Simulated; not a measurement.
# Ta4Cd: from a guess to a relaxed structure

Aim: relax a trial structure of Ta4Cd and see where it ends, then test the end with a random kick.

Program: an electronic-structure code. Level of theory: DFT PBE, scalar-relativistic, plane waves, PAW. These are calculated values, not measurements.

## (1) Starting point

The structure is cubic, space group Im-3m (No. 229). The conventional cell has a = 5.626 Å, b = 5.626 Å, c = 5.626 Å, α = 90.00°, β = 90.00°, γ = 90.00°. Ta (site symmetry -3m) has 2 Cd at 2.44 Å as nearest neighbours. Cd (site symmetry m-3m) has 8 Ta at 2.44 Å as nearest neighbours.

As a file:

```
Ta Cd
1.0
    -2.81282    2.81282    2.81282
     2.81282   -2.81282    2.81282
     2.81282    2.81282   -2.81282
Ta Cd
4 1
Cartesian
  1.4064 1.4064 -1.4064
  1.4064 -1.4064 1.4064
  -1.4064 1.4064 1.4064
  1.4064 1.4064 1.4064
  0.0000 0.0000 0.0000
```

The cell is invented: species swapped into a database cell of MnGa4 (Im-3m, No. 229), with Cd on the Mn sites and Ta on the Ga sites. Its size is a rough estimate.

## (2) Probe: one point on a coarse mesh

input.yaml

```yaml
crystal:
  lattice:
    - [-2.81282086, 2.81282086, 2.81282086]
    - [2.81282086, -2.81282086, 2.81282086]
    - [2.81282086, 2.81282086, -2.81282086]
  atoms:
    - { symbol: Ta, position: [0.0, 0.0, 0.5] }
    - { symbol: Ta, position: [0.0, 0.5, 0.0] }
    - { symbol: Ta, position: [0.5, 0.0, 0.0] }
    - { symbol: Ta, position: [0.5, 0.5, 0.5] }
    - { symbol: Cd, position: [0.0, 0.0, 0.0] }
basis:
  ecutwfc: 420
kpoints:
  mp_grid: { grid: [4, 4, 4] }
hamiltonian:
  xc: pbe
scf:
  occupations: { method: gaussian, width: 0.1 }
  lower_state_search: "off"
output:
  forces: true
  stress: true
  eigenvalues: true
```

The run is started by

```bash
$ dft run input.yaml --threads 1 --pin off --max-ram 2048MiB --backend cpu --events-out ev --progress --plain --runs-dir out
```

What it wrote, cut to the lines that bear on the results:

```text
[...]
SCF converged after 7 iterations
Free energy (F): -47972.177052 eV
[...]
E sigma→0 (E₀):  -47972.152477 eV
Entropy (-TS):   -0.049149 eV (-9.830 meV/atom)
Fermi energy:    19.124093 eV
[...]
--- Forces (eV/Å), atoms counted from 1 ---
  atom   1  Ta     0.00000000     0.00000000    -0.00000000
  atom   2  Ta     0.00000000    -0.00000000     0.00000000
  atom   3  Ta     0.00000000    -0.00000000    -0.00000000
  atom   4  Ta     0.00000000    -0.00000000     0.00000000
  atom   5  Cd    -0.00000000     0.00000000    -0.00000000
[...]
--- Stress (GPa, compression-positive) ---
       51.635723      -0.000000      -0.000000
        0.000000      51.635723       0.000000
        0.000000      -0.000000      51.635723
  P = ⅓ Tr σ = 51.6357 GPa (516.357 kbar)
--- Band table (eV; the first three rows and the last of 8) ---
[...]
```

Run time: 1.7 s. Hardware: 1 thread of Arm Neoverse V2, shared host; peak memory 0.34 GiB.

The probe gives pressure 51.6 GPa, largest force 0.00 eV/Å, gap on this mesh none (metal). A guess like this is first relaxed loosely on the coarse mesh.

## (3) Rough relaxation on the coarse mesh

input.yaml: that of step 2 with these lines changed.

```diff
@@ -24 +24,6 @@
   eigenvalues: true
+relax:
+  adjacent_minimum: "off"
+  f_tol: 0.04
+  max_steps: 70
+  cell: { stress_tol: 0.4 }
```

The run is started by

```bash
$ dft run input.yaml --threads 1 --pin off --max-ram 2048MiB --backend cpu --events-out ev --progress --plain --runs-dir out
```

What it wrote:

```text
Warning: RAYON_NUM_THREADS=1 ignored (pool sized by the plan → 1); use --threads N
Engine: dft, aarch64-unknown-linux-gnu
Pseudopotentials: kind: paw
Pseudopotential: Ta, paw, valence charge 13, recommended cutoff 420 eV (normal), Ta.paw
Pseudopotential: Cd, paw, valence charge 20, recommended cutoff 420 eV (normal), Cd.paw
Functional definition: PBE
  parameter kappa = 0.804
  parameter beta = 0.06672455060314922
  exchange = pbe_x(kappa = kappa, mu = beta*pi^2/3)
  correlation = pbe_c(beta = beta)
Crystal: 5 atoms, lattice volume = 89.020 Å³
Basis set: ecut = 420 eV, 1745 PW (Γ), exchange–correlation on 72×72×72 points (8 copies of the dense FFT grid, shifted against one another)
Bands: 44, of which v1, the nominal top of the filled ones, is band 36 counted from 1 (35 counted from 0)
Symmetry: 48 space group operations
Space group: Im-3m (ITA 229), of the structure as read, at distance tolerance 4.5e-5 Å
k-points: 8 of 64
Non-local potential: Ta, projectors of the file, l = 0: 3, l = 1: 2, l = 2: 2, l = 3: 1
Non-local potential: Cd, projectors of the file, l = 0: 3, l = 1: 2, l = 2: 2, l = 3: 1
PAW form: soft (Blöchl's): semilocal exchange-correlation on the pseudo side does not see the compensation charge
PAW one-centre angular grid: Ta, 590 points (default); XC on 64 Gauss nodes
PAW one-centre angular grid: Cd, 590 points (default); XC on 64 Gauss nodes
Initial density: superposition of atomic densities (neutral atoms: chi_scale 0, normalization atom), corrected by the library's trained network
Initial wavefunctions: pseudopotential atomic-orbital guess
Functional: x = pbe(κ = 0.804, μ = 0.2195149727645171), c = pbe(β = 0.06672455060314922)
SCF iter   1: F=—  HF=-47972.181107 eV  |F-HF|=—  |Δ(HF+E_count)|=         —  Δρ=6.52e-3  dr2=2.43e-2  ethr=1.77e-3  ⟨swp⟩=5.5  Hψ=1201  notcnv=0
preconditioner: auto → Kerker (q_TF=auto, 2.633 Å⁻¹)  [metal: Δε(μ)=0.019 eV  Ē_g=7.277 eV  σ=0.100 eV  W_gap=0.11  n_scr=18 (ndim 8)  ℏωp=22.3 eV  f_vac=0.000  D(μ)=9.62/eV (n_scr^D=134)]
SCF iter   2: F=—  HF=-47972.179105 eV  |F-HF|=—  |Δ(HF+E_count)|=   2.00e-3  Δρ=3.96e-3  dr2=9.89e-3  ethr=3.38e-5  ⟨swp⟩=1.9  Hψ=455  notcnv=0
SCF iter   3: F=—  HF=-47972.177111 eV  |F-HF|=—  |Δ(HF+E_count)|=   1.99e-3  Δρ=5.29e-4  dr2=1.96e-4  ethr=1.37e-5  ⟨swp⟩=2.1  Hψ=440  notcnv=0
SCF iter   4: F=—  HF=-47972.177086 eV  |F-HF|=—  |Δ(HF+E_count)|=   2.50e-5  Δρ=1.83e-4  dr2=3.65e-5  ethr=2.73e-7  ⟨swp⟩=2.0  Hψ=534  notcnv=0
SCF iter   5: F=—  HF=-47972.177053 eV  |F-HF|=—  |Δ(HF+E_count)|=   3.30e-5  Δρ=7.24e-5  dr2=4.25e-6  ethr=5.07e-8  ⟨swp⟩=2.1  Hψ=452  notcnv=0
SCF iter   6: F=—  HF=-47972.177052 eV  |F-HF|=—  |Δ(HF+E_count)|=   1.06e-6  Δρ=1.86e-5  dr2=5.46e-7  ethr=5.90e-9  ⟨swp⟩=2.1  Hψ=540  notcnv=0
SCF iter   7: F=-47972.177052 eV  HF=-47972.177052 eV  |F-HF|=5.70e-9  |Δ(HF+E_count)|=   9.17e-8  Δρ=4.98e-6  dr2=1.76e-8  ethr=1.39e-10  ⟨swp⟩=9.2  Hψ=1391  notcnv=0
SCF 1 converged in 7 iterations: F = -47972.177052 eV  dr2 = 1.76e-8
relax step   1: F+E_penalty+E_count = -47972.17705222 eV  Δ(F+E_penalty+E_count) = +0.000e0 eV  max|allowed force component| = 6.921e-29 eV/Å  Δτ_max = 0.0000 Å  P = +51.636 GPa  Ω = 89.020 Å³  (7 SCF iters, dr2 threshold 1.00e-7 eV, accepted)
Crystal: 5 atoms, lattice volume = 102.684 Å³
Basis set: ecut = 420 eV, 1985 PW (Γ), exchange–correlation on 72×72×72 points (8 copies of the dense FFT grid, shifted against one another)
Initial density: handed on by an earlier stage of this run
Initial wavefunctions: those handed on with the density
iter 1 solved again at ethr=4.91e-4 eV; its pass at ethr=3.10e-3 eV (dr2=3.54e-1 eV) is discarded
SCF iter   1: F=—  HF=-47974.969144 eV  |F-HF|=—  |Δ(HF+E_count)|=         —  Δρ=1.39e-2  dr2=3.53e-1  ethr=4.91e-4  ⟨swp⟩=1.0  Hψ=1801  notcnv=0
preconditioner: auto → Kerker (q_TF=auto, 2.572 Å⁻¹)  [metal: Δε(μ)=0.050 eV  Ē_g=6.804 eV  σ=0.100 eV  W_gap=0.27  n_scr=18 (ndim 8)  ℏωp=20.7 eV  f_vac=0.000  D(μ)=9.50/eV (n_scr^D=134)]
SCF iter   2: F=—  HF=-47974.893744 eV  |F-HF|=—  |Δ(HF+E_count)|=   7.54e-2  Δρ=6.71e-3  dr2=8.68e-2  ethr=4.90e-4  ⟨swp⟩=2.0  Hψ=522  notcnv=0
SCF iter   3: F=—  HF=-47974.868312 eV  |F-HF|=—  |Δ(HF+E_count)|=   2.54e-2  Δρ=1.85e-3  dr2=6.02e-3  ethr=1.21e-4  ⟨swp⟩=2.0  Hψ=499  notcnv=0
SCF iter   4: F=—  HF=-47974.866524 eV  |F-HF|=—  |Δ(HF+E_count)|=   1.79e-3  Δρ=3.74e-4  dr2=1.03e-4  ethr=8.37e-6  ⟨swp⟩=2.0  Hψ=510  notcnv=0
SCF iter   5: F=—  HF=-47974.866537 eV  |F-HF|=—  |Δ(HF+E_count)|=   1.24e-5  Δρ=8.33e-5  dr2=6.96e-6  ethr=1.43e-7  ⟨swp⟩=2.1  Hψ=604  notcnv=0
SCF iter   6: F=-47974.866537 eV  HF=-47974.866538 eV  |F-HF|=1.31e-7  |Δ(HF+E_count)|=   6.93e-7  Δρ=1.72e-5  dr2=4.92e-7  ethr=6.94e-10  ⟨swp⟩=8.5  Hψ=1472  notcnv=0
SCF 2 converged in 6 iterations: F = -47974.866537 eV  dr2 = 4.92e-7
relax step   2: F+E_penalty+E_count = -47974.86653742 eV  Δ(F+E_penalty+E_count) = -2.689e0 eV  max|allowed force component| = 7.110e-29 eV/Å  Δτ_max = 0.0000 Å  P = +15.511 GPa  Ω = 102.684 Å³  energy of the carried Pulay correction = -5.875e-3 eV  (6 SCF iters, dr2 threshold 5.00e-7 eV, accepted)
Crystal: 5 atoms, lattice volume = 109.912 Å³
Basis set: ecut = 420 eV, 2123 PW (Γ), exchange–correlation on 72×72×72 points (8 copies of the dense FFT grid, shifted against one another)
iter 1 solved again at ethr=9.23e-5 eV; its pass at ethr=3.10e-3 eV (dr2=6.65e-2 eV) is discarded
SCF iter   1: F=—  HF=-47975.308780 eV  |F-HF|=—  |Δ(HF+E_count)|=         —  Δρ=6.07e-3  dr2=6.78e-2  ethr=9.23e-5  ⟨swp⟩=1.0  Hψ=1579  notcnv=0
preconditioner: auto → Kerker (q_TF=auto, 2.543 Å⁻¹)  [metal: Δε(μ)=0.035 eV  Ē_g=6.314 eV  σ=0.100 eV  W_gap=0.19  n_scr=18 (ndim 8)  ℏωp=20.0 eV  f_vac=0.000  D(μ)=9.87/eV (n_scr^D=134)]
SCF iter   2: F=—  HF=-47975.294315 eV  |F-HF|=—  |Δ(HF+E_count)|=   1.45e-2  Δρ=2.76e-3  dr2=1.54e-2  ethr=9.23e-5  ⟨swp⟩=2.0  Hψ=402  notcnv=0
SCF iter   3: F=—  HF=-47975.290078 eV  |F-HF|=—  |Δ(HF+E_count)|=   4.24e-3  Δρ=8.00e-4  dr2=1.09e-3  ethr=2.14e-5  ⟨swp⟩=2.0  Hψ=469  notcnv=0
SCF iter   4: F=—  HF=-47975.289784 eV  |F-HF|=—  |Δ(HF+E_count)|=   2.94e-4  Δρ=1.58e-4  dr2=2.04e-5  ethr=1.51e-6  ⟨swp⟩=2.0  Hψ=482  notcnv=0
SCF iter   5: F=—  HF=-47975.289768 eV  |F-HF|=—  |Δ(HF+E_count)|=   1.58e-5  Δρ=3.38e-5  dr2=1.24e-6  ethr=2.83e-8  ⟨swp⟩=2.1  Hψ=588  notcnv=0
SCF iter   6: F=-47975.289768 eV  HF=-47975.289768 eV  |F-HF|=1.23e-8  |Δ(HF+E_count)|=   1.78e-7  Δρ=7.81e-6  dr2=1.09e-7  ethr=6.94e-10  ⟨swp⟩=6.4  Hψ=1329  notcnv=0
SCF 3 converged in 6 iterations: F = -47975.289768 eV  dr2 = 1.09e-7
relax step   3: F+E_penalty+E_count = -47975.28976807 eV  Δ(F+E_penalty+E_count) = -4.232e-1 eV  max|allowed force component| = 2.151e-29 eV/Å  Δτ_max = 0.0000 Å  P = +4.020 GPa  Ω = 109.912 Å³  energy of the carried Pulay correction = -8.658e-3 eV  (6 SCF iters, dr2 threshold 5.00e-7 eV, accepted)
Crystal: 5 atoms, lattice volume = 112.687 Å³
Basis set: ecut = 420 eV, 2171 PW (Γ), exchange–correlation on 72×72×72 points (8 copies of the dense FFT grid, shifted against one another)
iter 1 solved again at ethr=1.12e-5 eV; its pass at ethr=3.10e-3 eV (dr2=8.05e-3 eV) is discarded
SCF iter   1: F=—  HF=-47975.329874 eV  |F-HF|=—  |Δ(HF+E_count)|=         —  Δρ=2.12e-3  dr2=8.26e-3  ethr=1.12e-5  ⟨swp⟩=1.0  Hψ=1523  notcnv=0
preconditioner: auto → Kerker (q_TF=auto, 2.532 Å⁻¹)  [metal: Δε(μ)=0.033 eV  Ē_g=6.118 eV  σ=0.100 eV  W_gap=0.18  n_scr=42 (ndim 8)  ℏωp=19.8 eV  f_vac=0.000  D(μ)=10.20/eV (n_scr^D=134)]
SCF iter   2: F=—  HF=-47975.328112 eV  |F-HF|=—  |Δ(HF+E_count)|=   1.76e-3  Δρ=9.41e-4  dr2=1.81e-3  ethr=1.12e-5  ⟨swp⟩=2.0  Hψ=402  notcnv=0
SCF iter   3: F=—  HF=-47975.327614 eV  |F-HF|=—  |Δ(HF+E_count)|=   4.98e-4  Δρ=2.78e-4  dr2=1.32e-4  ethr=2.51e-6  ⟨swp⟩=2.0  Hψ=462  notcnv=0
SCF iter   4: F=—  HF=-47975.327585 eV  |F-HF|=—  |Δ(HF+E_count)|=   2.82e-5  Δρ=5.47e-5  dr2=2.43e-6  ethr=1.83e-7  ⟨swp⟩=2.0  Hψ=482  notcnv=0
iter 5 did not close the SCF: its close was put off for the readings that it lacked (scf_convergence_deferred on its scf_iter line)
SCF iter   5: F=-47975.327585 eV  HF=-47975.327585 eV  |F-HF|=1.27e-8  |Δ(HF+E_count)|=   2.52e-8  Δρ=1.11e-5  dr2=1.35e-7  ethr=3.38e-9  ⟨swp⟩=2.0  Hψ=587  notcnv=0
SCF iter   6: F=-47975.327585 eV  HF=-47975.327585 eV  |F-HF|=5.75e-10  |Δ(HF+E_count)|=   2.22e-8  Δρ=2.57e-6  dr2=1.17e-8  ethr=1.88e-10  ⟨swp⟩=3.0  Hψ=1144  notcnv=0
SCF 4 converged in 6 iterations: F = -47975.327585 eV  dr2 = 1.17e-8
relax step   4: F+E_penalty+E_count = -47975.32758530 eV  Δ(F+E_penalty+E_count) = -3.782e-2 eV  max|allowed force component| = 1.115e-29 eV/Å  Δτ_max = 0.0000 Å  P = +0.540 GPa  Ω = 112.687 Å³  energy of the carried Pulay correction = -9.675e-3 eV  (6 SCF iters, dr2 threshold 5.00e-7 eV, accepted)
Crystal: 5 atoms, lattice volume = 113.150 Å³
iter 1 solved again at ethr=2.94e-7 eV; its pass at ethr=3.10e-3 eV (dr2=2.11e-4 eV) is discarded
SCF iter   1: F=—  HF=-47975.328253 eV  |F-HF|=—  |Δ(HF+E_count)|=         —  Δρ=3.43e-4  dr2=2.15e-4  ethr=2.94e-7  ⟨swp⟩=2.0  Hψ=1487  notcnv=0
preconditioner: auto → Kerker (q_TF=auto, 2.530 Å⁻¹)  [metal: Δε(μ)=0.034 eV  Ē_g=6.063 eV  σ=0.100 eV  W_gap=0.19  n_scr=42 (ndim 8)  ℏωp=19.7 eV  f_vac=0.000  D(μ)=10.33/eV (n_scr^D=134)]
SCF iter   2: F=—  HF=-47975.328212 eV  |F-HF|=—  |Δ(HF+E_count)|=   4.04e-5  Δρ=1.51e-4  dr2=4.61e-5  ethr=2.94e-7  ⟨swp⟩=2.0  Hψ=402  notcnv=0
SCF iter   3: F=—  HF=-47975.328199 eV  |F-HF|=—  |Δ(HF+E_count)|=   1.29e-5  Δρ=4.53e-5  dr2=3.59e-6  ethr=6.41e-8  ⟨swp⟩=2.0  Hψ=461  notcnv=0
iter 4 did not close the SCF: its close was put off for the readings that it lacked (scf_convergence_deferred on its scf_iter line)
SCF iter   4: F=-47975.328198 eV  HF=-47975.328198 eV  |F-HF|=8.45e-9  |Δ(HF+E_count)|=   9.46e-7  Δρ=8.92e-6  dr2=6.32e-8  ethr=4.99e-9  ⟨swp⟩=2.0  Hψ=475  notcnv=0
iter 5 did not close the SCF: its close was put off for the readings that it lacked (scf_convergence_deferred on its scf_iter line)
SCF iter   5: F=-47975.328198 eV  HF=-47975.328198 eV  |F-HF|=5.09e-11  |Δ(HF+E_count)|=  4.22e-10  Δρ=1.84e-6  dr2=3.83e-9  ethr=8.78e-11  ⟨swp⟩=2.1  Hψ=600  notcnv=0
SCF iter   6: F=-47975.328198 eV  HF=-47975.328198 eV  |F-HF|=4.37e-11  |Δ(HF+E_count)|=  4.95e-10  Δρ=3.96e-7  dr2=2.88e-10  ethr=5.31e-12  ⟨swp⟩=1.1  Hψ=831  notcnv=0
SCF 5 converged in 6 iterations: F = -47975.328198 eV  dr2 = 2.88e-10
relax step   5: F+E_penalty+E_count = -47975.32819843 eV  Δ(F+E_penalty+E_count) = -6.131e-4 eV  max|allowed force component| = 1.404e-29 eV/Å  Δτ_max = 0.0000 Å  P = +0.001 GPa  Ω = 113.150 Å³  energy of the carried Pulay correction = -9.842e-3 eV  (6 SCF iters, dr2 threshold 5.00e-7 eV, accepted)
Initial wavefunctions: pseudopotential atomic-orbital guess (no wavefunctions were taken with the density)
iter 1 solved again at ethr=2.36e-7 eV; its pass at ethr=3.10e-3 eV (dr2=1.70e-4 eV) is discarded
SCF iter   1: F=—  HF=-47975.343532 eV  |F-HF|=—  |Δ(HF+E_count)|=         —  Δρ=7.71e-4  dr2=5.22e-5  ethr=2.36e-7  ⟨swp⟩=3.0  Hψ=2017  notcnv=0
preconditioner: auto → Kerker (q_TF=auto, 2.530 Å⁻¹)  [metal: Δε(μ)=0.034 eV  Ē_g=6.055 eV  σ=0.100 eV  W_gap=0.19  n_scr=42 (ndim 8)  ℏωp=19.7 eV  f_vac=0.000  D(μ)=10.35/eV (n_scr^D=134)]
SCF iter   2: F=—  HF=-47975.344293 eV  |F-HF|=—  |Δ(HF+E_count)|=   7.61e-4  Δρ=3.99e-4  dr2=1.42e-5  ethr=7.25e-8  ⟨swp⟩=1.0  Hψ=352  notcnv=0
SCF iter   3: F=—  HF=-47975.344544 eV  |F-HF|=—  |Δ(HF+E_count)|=   2.51e-4  Δρ=1.33e-5  dr2=8.53e-8  ethr=1.97e-8  ⟨swp⟩=2.9  Hψ=695  notcnv=0
SCF iter   4: F=—  HF=-47975.344538 eV  |F-HF|=—  |Δ(HF+E_count)|=   5.66e-6  Δρ=4.76e-6  dr2=1.11e-8  ethr=1.18e-10  ⟨swp⟩=2.0  Hψ=598  notcnv=0
iter 5 did not close the SCF: its close was put off for the readings that it lacked (scf_convergence_deferred on its scf_iter line)
SCF iter   5: F=-47975.344538 eV  HF=-47975.344538 eV  |F-HF|=1.31e-10  |Δ(HF+E_count)|=   1.59e-8  Δρ=8.97e-7  dr2=7.86e-10  ethr=1.55e-11  ⟨swp⟩=2.1  Hψ=434  notcnv=0
SCF iter   6: F=-47975.344538 eV  HF=-47975.344538 eV  |F-HF|=2.18e-11  |Δ(HF+E_count)|=  7.28e-11  Δρ=7.96e-8  dr2=8.54e-12  ethr=1.09e-12  ⟨swp⟩=2.1  Hψ=1086  notcnv=0
SCF 6 converged in 6 iterations: F = -47975.344538 eV  dr2 = 8.54e-12
relax step   6: F+E_penalty+E_count = -47975.34453807 eV  Δ(F+E_penalty+E_count) = -1.634e-2 eV  max|allowed force component| = 8.309e-30 eV/Å  Δτ_max = 0.0000 Å  P = +0.103 GPa  Ω = 113.150 Å³  stress off target by 1.03e-1 GPa  SCF on the basis re-selected at this cell (its energy is not comparable with the rows above)  (6 SCF iters)
basis re-selected at this cell: Δ(F+E_penalty+E_count) = -1.634e-2 eV, ΔP = +0.102 GPa vs the last step (what re-selecting the basis moved, of the pressure what is left beyond the Pulay correction that the steps carried, after the strain that the cell walked since its last selection, with what the two solves' SCF thresholds leave and, on support functions, any second-order correction that the steps lacked; it is no measure of the basis error at this ecutwfc). This SCF's stress stands 1.03e-1 GPa from its target on what of the cell is left free (relax.cell.stress_tol is 4.00e-1 GPa) and its largest allowed force component is 8.31e-30 eV/Å (relax.f_tol is 4.00e-2 eV/Å): within both
SCF converged after 6 iterations
Free energy (F): -47975.344538 eV
Harris-Foulkes:  -47975.344538 eV  (|F-HF|=2.18e-11)
Internal energy: -47975.292799 eV  (E = F + TS)
E sigma→0 (E₀):  -47975.318669 eV
Entropy (-TS):   -0.051739 eV (-10.348 meV/atom)
Fermi energy:    14.331379 eV
--- Per-component energies (eV) ---
  E_band       = -1082.242451
  E_kinetic    = 1956.918365
  E_local      = -7031.881012  (includes V_loc(G=0)·N_el)
  E_nonlocal   = 85.728256
  E_hartree    = 2958.307929
  E_xc         = -1045.455319
  E_vxc        = -1031.240999  (∫ρ·V_xc dr)
  E_paw        = -37661.468421  (= ΣΔE_a)
  E_vpaw       = -978.383476  (= ΣTr[D̂ρ^β])
  E_aug_tail   = 0.000664  (compensation charges beyond the density's cutoff)
  E_ewald      = -7237.443260
  E_smearing   = -0.051739  (= −TS)
  E_closure    = 0.000000  (closes the sum)
  Σ components = -47975.344538   (vs F -47975.344538, Δ=0.00e0)
--- Forces (eV/Å), atoms counted from 1 ---
  atom   1  Ta     0.00000000     0.00000000    -0.00000000
  atom   2  Ta     0.00000000    -0.00000000     0.00000000
  atom   3  Ta     0.00000000    -0.00000000    -0.00000000
  atom   4  Ta     0.00000000    -0.00000000     0.00000000
  atom   5  Cd    -0.00000000     0.00000000     0.00000000
  max |Σ_I F_I| component: 9.99e-30 eV/Å
--- Stress (GPa, compression-positive) ---
        0.102822      -0.000000       0.000000
       -0.000000       0.102822      -0.000000
       -0.000000      -0.000000       0.102822
  P = ⅓ Tr σ = 0.1028 GPa (1.028 kbar)
--- Band table (eV; the first three rows and the last of 8) ---
  k-point 0: bands = ["-89.2510", "-53.7497", "-53.7058", "-53.7058", "-53.7058", "-50.2969", "-50.2969", "-50.2969", "-20.4548", "-20.4548", "-20.4548", "-20.3667", "-20.3667", "-20.3667", "-20.0122", "-20.0122", "-20.0122", "-20.0096", "-19.9125", "-19.9125", "4.1936", "4.1936", "4.1936", "4.5747", "4.5747", "6.0784", "10.2886", "11.9021", "11.9021", "12.6202", "12.6202", "13.0472", "13.0472", "13.0472", "15.3883", "15.3883", "15.3883", "16.4066", "16.4066", "16.4066", "16.7087", "16.7087", "16.7087", "17.6298"]
  k-point 1: bands = ["-89.2510", "-53.7437", "-53.7126", "-53.7062", "-53.7058", "-50.2969", "-50.2963", "-50.2957", "-20.4445", "-20.4363", "-20.3895", "-20.3356", "-20.3319", "-20.3004", "-20.0752", "-20.0696", "-20.0693", "-20.0011", "-19.9792", "-19.9358", "4.2228", "4.2866", "4.4130", "4.6331", "4.6367", "6.7440", "10.6116", "11.8076", "12.0558", "12.5564", "12.6482", "12.8488", "12.8937", "13.3152", "14.1962", "14.5239", "14.7066", "15.4751", "15.7057", "15.8063", "16.4546", "16.6810", "17.1102", "17.1769"]
  k-point 2: bands = ["-89.2510", "-53.7294", "-53.7277", "-53.7067", "-53.7059", "-50.2970", "-50.2957", "-50.2944", "-20.4400", "-20.4261", "-20.2491", "-20.2355", "-20.2315", "-20.2271", "-20.1874", "-20.1796", "-20.1440", "-20.1363", "-19.9726", "-19.9716", "4.2521", "4.3614", "4.6574", "4.6977", "4.7005", "8.0595", "9.6277", "11.9050", "11.9451", "12.1424", "12.7926", "13.3052", "13.3620", "13.6602", "13.7749", "14.2234", "14.3379", "14.9086", "14.9658", "15.1848", "15.5810", "16.1254", "16.2985", "16.4555"]
  k-point 7: bands = ["-89.2510", "-53.7293", "-53.7293", "-53.7293", "-53.6841", "-50.2944", "-50.2944", "-50.2944", "-20.5639", "-20.4190", "-20.4190", "-20.3750", "-20.3750", "-20.3750", "-20.0114", "-20.0114", "-20.0114", "-19.9479", "-19.9479", "-19.9479", "4.6984", "4.6984", "4.6984", "4.7855", "4.7855", "9.7107", "9.7107", "9.7107", "10.2376", "12.3814", "12.3814", "12.3814", "12.8039", "12.8039", "12.8039", "14.0161", "14.0161", "15.3078", "15.3078", "15.3078", "15.9185", "15.9185", "15.9185", "17.7021"]
--- Relaxed structure (5 steps of the walk, 5 accepted, 1 SCFs on fresh bases) ---
  F+E_penalty+E_count = -47975.34453807 eV   max|allowed force component| = 8.309e-30 eV/Å   (the final SCF, on the basis selected at the relaxed cell)
  cell:  # Å, volume = 113.1499 Å³
    - [-3.0469455873214017, 3.0469455873214017, 3.0469455873214017]
    - [3.0469455873214017, -3.0469455873214017, 3.0469455873214017]
    - [3.0469455873214017, 3.0469455873214017, -3.0469455873214017]
  atoms:
    - { symbol: Ta, position: [0.0, 0.0, 0.5] }
    - { symbol: Ta, position: [0.0, 0.5, 0.0] }
    - { symbol: Ta, position: [0.5, 0.0, 0.0] }
    - { symbol: Ta, position: [0.5, 0.5, 0.5] }
    - { symbol: Cd, position: [4.838525315948107e-34, 1.944539419428094e-33, 1.606755576616655e-33] }
```

Wall time 11 s (1 thread of Arm Neoverse V2, shared host); peak memory 0.37 GiB.

The steps of the relaxation:

| step | E - E(step 1) (eV/cell) | largest force component (eV/Å) | pressure (GPa) | volume (Å³) |
| --- | --- | --- | --- | --- |
| 1 | 0.0000 | 0.0000 | 51.64 | 89.02 |
| 2 | -2.6895 | 0.0000 | 15.51 | 102.68 |
| 3 | -3.1127 | 0.0000 | 4.02 | 109.91 |
| 4 | -3.1505 | 0.0000 | 0.54 | 112.69 |
| 5 | -3.1511 | 0.0000 | 0.00 | 113.15 |
| 6 | -3.1675 | 0.0000 | 0.10 | 113.15 |

Step 1 is the start. Step 6 repeats the geometry before it on a plane-wave basis chosen anew for that cell, so its energy need not be comparable with the rows above.

Lengths and angles in the start's conventional setting:

|  | before | after | change |
| --- | --- | --- | --- |
| a (Å) | 5.626 | 6.094 | +8.3 % |
| b (Å) | 5.626 | 6.094 | +8.3 % |
| c (Å) | 5.626 | 6.094 | +8.3 % |
| volume (Å³/atom) | 17.80 | 22.63 | +27.1 % |
| shortest distance (Å) | 2.436 | 2.639 | +8.3 % |
| space group (0.01 Å) | Im-3m | Im-3m | same |

The run keeps the 48 symmetry operations of the start, so it could not have lowered the symmetry.

[end of part 1 of 3]
